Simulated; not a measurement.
## Molecular dynamics of PH3W9S18

The input (input.yaml):

```yaml
accuracy: low
crystal:
  lattice:
    - [5.516351, 0.0, 0.0]
    - [-2.758175, 19.534417, 0.0]
    - [0.0, 0.0, 19.6343]
  atoms:
    - { symbol: W, position: [0.5014393, 0.6695452, 0.0714028] }
    - { symbol: S, position: [0.2078953, 0.749124, 0.0649271] }
    - { symbol: S, position: [0.6272238, 0.9211142, 0.0509313] }
    - { symbol: W, position: [0.0025469, 0.338427, 0.0983477] }
    - { symbol: S, position: [0.7090029, 0.4180058, 0.091872] }
    - { symbol: S, position: [0.1283313, 0.589996, 0.0778762] }
    - { symbol: W, position: [0.5036544, 0.0073088, 0.1252926] }
    - { symbol: S, position: [0.2101105, 0.0868876, 0.1188169] }
    - { symbol: S, position: [0.6294389, 0.2588778, 0.1048211] }
    - { symbol: W, position: [0.004762, 0.6761906, 0.1522376] }
    - { symbol: S, position: [0.711218, 0.7557694, 0.1457618] }
    - { symbol: S, position: [0.1305465, 0.9277596, 0.131766] }
    - { symbol: W, position: [0.5058696, 0.3450724, 0.1791825] }
    - { symbol: S, position: [0.2123256, 0.4246512, 0.1727067] }
    - { symbol: S, position: [0.631654, 0.5966414, 0.1587109] }
    - { symbol: W, position: [0.0069771, 0.0139542, 0.2061274] }
    - { symbol: S, position: [0.7134332, 0.093533, 0.1996516] }
    - { symbol: S, position: [0.1327616, 0.2655232, 0.1856558] }
    - { symbol: W, position: [0.5080847, 0.682836, 0.2330723] }
    - { symbol: S, position: [0.2145407, 0.7624148, 0.2265965] }
    - { symbol: S, position: [0.6338692, 0.934405, 0.2126007] }
    - { symbol: W, position: [0.0091923, 0.3517178, 0.2600172] }
    - { symbol: S, position: [0.7156483, 0.4312966, 0.2535414] }
    - { symbol: S, position: [0.1349767, 0.6032868, 0.2395456] }
    - { symbol: W, position: [0.5102998, 0.0205997, 0.2869621] }
    - { symbol: S, position: [0.2167559, 0.1001784, 0.2804863] }
    - { symbol: S, position: [0.6360843, 0.2721686, 0.2664905] }
    - { symbol: P, position: [0.2909712, 0.4637831, 0.4152466] }
    - { symbol: H, position: [0.5179101, 0.5077674, 0.4260949] }
    - { symbol: H, position: [0.0676765, 0.4919109, 0.4260949] }
    - { symbol: H, position: [0.287327, 0.3916711, 0.4260949] }
basis:
  ecutwfc: 420.0
kpoints:
  mp_grid: { grid: [2, 1, 1] }
hamiltonian:
  xc: pbe
  dispersion: d3bj
  pseudopotentials: { kind: paw, paw: { folder: soft_1 } }
scf:
  occupations: { method: fermi_dirac, width: 0.05 }
  lower_state_search: "off"
md:
  timestep: 0.5
  n_steps: 330
  ensemble: nve
  initial_velocities: zero
  seed: 305682
  initial_site_velocities:
    - { site: 27, velocity: [0.018756, 0.0, -0.022352] }
    - { site: 28, velocity: [0.018756, 0.0, -0.022352] }
    - { site: 29, velocity: [0.018756, 0.0, -0.022352] }
    - { site: 30, velocity: [0.018756, 0.0, -0.022352] }
  constraints: [{ sites: [0, 1, 2] }]
```

Command:

```bash
$ dft run input.yaml --threads 4 --pin off --max-ram 10240MiB --backend cpu --events-out ev --progress --plain --runs-dir out
```

It starts from an unrelaxed structure (largest force component 4.12 eV/Å).

Output, in part (warnings, step lines):

```
WARN: dispersion: an atom stands within reach of a switch of its C6 between two reference coordination numbers of its element: through that C6 alone, e_disp changes by 0.025 eV or more while the distances to its neighbours run over a stretch of 0.05 Å that contains this geometry (sites counted from …
md step     0: t =     0.00 fs  T =   414.4 K  F+E_penalty+E_count = -110512.09008537 eV  E_kin = 1.500004 eV  conserved = -110510.59008144 eV  (17 SCF iters)
[... lines left out ...]
```

The steps, from the saved trajectory:

| time (fs) | T (K) | potential energy less start (eV) | conserved less start (meV/atom) |
| --- | --- | --- | --- |
| 0 | 414 | 0.000 | 0.00 |
| 5.5 | 545 | -0.472 | 0.00 |
| 11 | 883 | -1.698 | -0.06 |
| 16.5 | 988 | -2.076 | -0.04 |
| 22 | 1003 | -2.129 | 0.02 |
| 27.5 | 1358 | -3.418 | -0.07 |
| 33 | 1441 | -3.716 | -0.06 |
| 38.5 | 1296 | -3.192 | 0.00 |
| 44 | 1324 | -3.291 | -0.01 |
| 49.5 | 1559 | -4.143 | -0.04 |
| 55 | 1767 | -4.898 | -0.07 |
| 60.5 | 1692 | -4.624 | -0.02 |
| 66 | 1758 | -4.865 | -0.04 |
| 71.5 | 1677 | -4.569 | -0.04 |
| 77 | 1656 | -4.495 | -0.03 |
| 82.5 | 1739 | -4.794 | -0.03 |
| 88 | 1784 | -4.959 | -0.04 |
| 93.5 | 1795 | -4.997 | -0.05 |
| 99 | 1689 | -4.612 | -0.01 |
| 104.5 | 1648 | -4.466 | -0.03 |
| 110 | 1584 | -4.235 | -0.05 |
| 115.5 | 1390 | -3.531 | -0.01 |
| 121 | 1290 | -3.171 | -0.02 |
| 126.5 | 1293 | -3.180 | -0.04 |
| 132 | 1267 | -3.086 | -0.02 |
| 137.5 | 1369 | -3.454 | -0.02 |
| 143 | 1479 | -3.855 | -0.05 |
| 148.5 | 1479 | -3.854 | -0.04 |
| 154 | 1555 | -4.128 | -0.03 |
| 159.5 | 1590 | -4.255 | -0.04 |
| 165 | 1520 | -4.002 | -0.02 |

The run went to its last step. The conserved energy stayed within 0.073 meV per atom of its start (net change -0.019 meV per atom), so the integration is sound. A run of 0.17 ps of so small a system gives no equilibrium averages. Limits of this set-up: coarse k mesh, thin slab, slab without dipole correction, a typed lattice constant that wasn't relaxed here, low accuracy level.

Mean squared displacements from the first frame to the last: W 0.29 Å², S 0.67 Å², P 2.28 Å², H 9.35 Å².

Last frame:

```xyz
31
Lattice="5.5164 0.0000 0.0000 -2.7582 19.5344 0.0000 0.0000 0.0000 19.6343" Properties=species:S:1:pos:R:3
W 0.919 13.079 1.402
S -0.919 14.634 1.275
S 0.919 17.993 1.000
W -1.008 6.538 2.193
S 2.935 8.239 1.554
S -0.822 11.542 0.901
W 2.659 -0.695 2.740
S 1.228 0.924 1.770
S 2.797 4.794 2.018
W -1.609 13.135 2.694
S 2.127 14.800 2.861
S -1.736 17.502 3.906
W 2.080 6.651 3.366
S 0.512 8.247 2.640
S 2.148 11.544 2.813
W 0.475 0.264 3.915
S 3.894 1.582 3.017
S 0.235 4.983 3.712
W 0.584 13.249 3.967
S -0.782 14.932 4.605
S 1.225 18.423 4.754
W -0.895 6.919 4.768
S 3.571 8.905 4.344
S -0.676 11.386 4.571
W 2.568 0.912 5.058
S 0.913 0.325 6.585
S 2.706 5.855 5.600
P 0.926 9.007 6.769
H 1.309 10.057 5.792
H 2.034 8.051 6.897
H -0.227 8.671 5.894
```

Time of the run: 43 min on 4 threads of Intel(R) Xeon(R) Platinum 8259CL CPU @ 2.50GHz (Skylake/Cascade Lake) (shared host), peak memory 3.7 GiB.
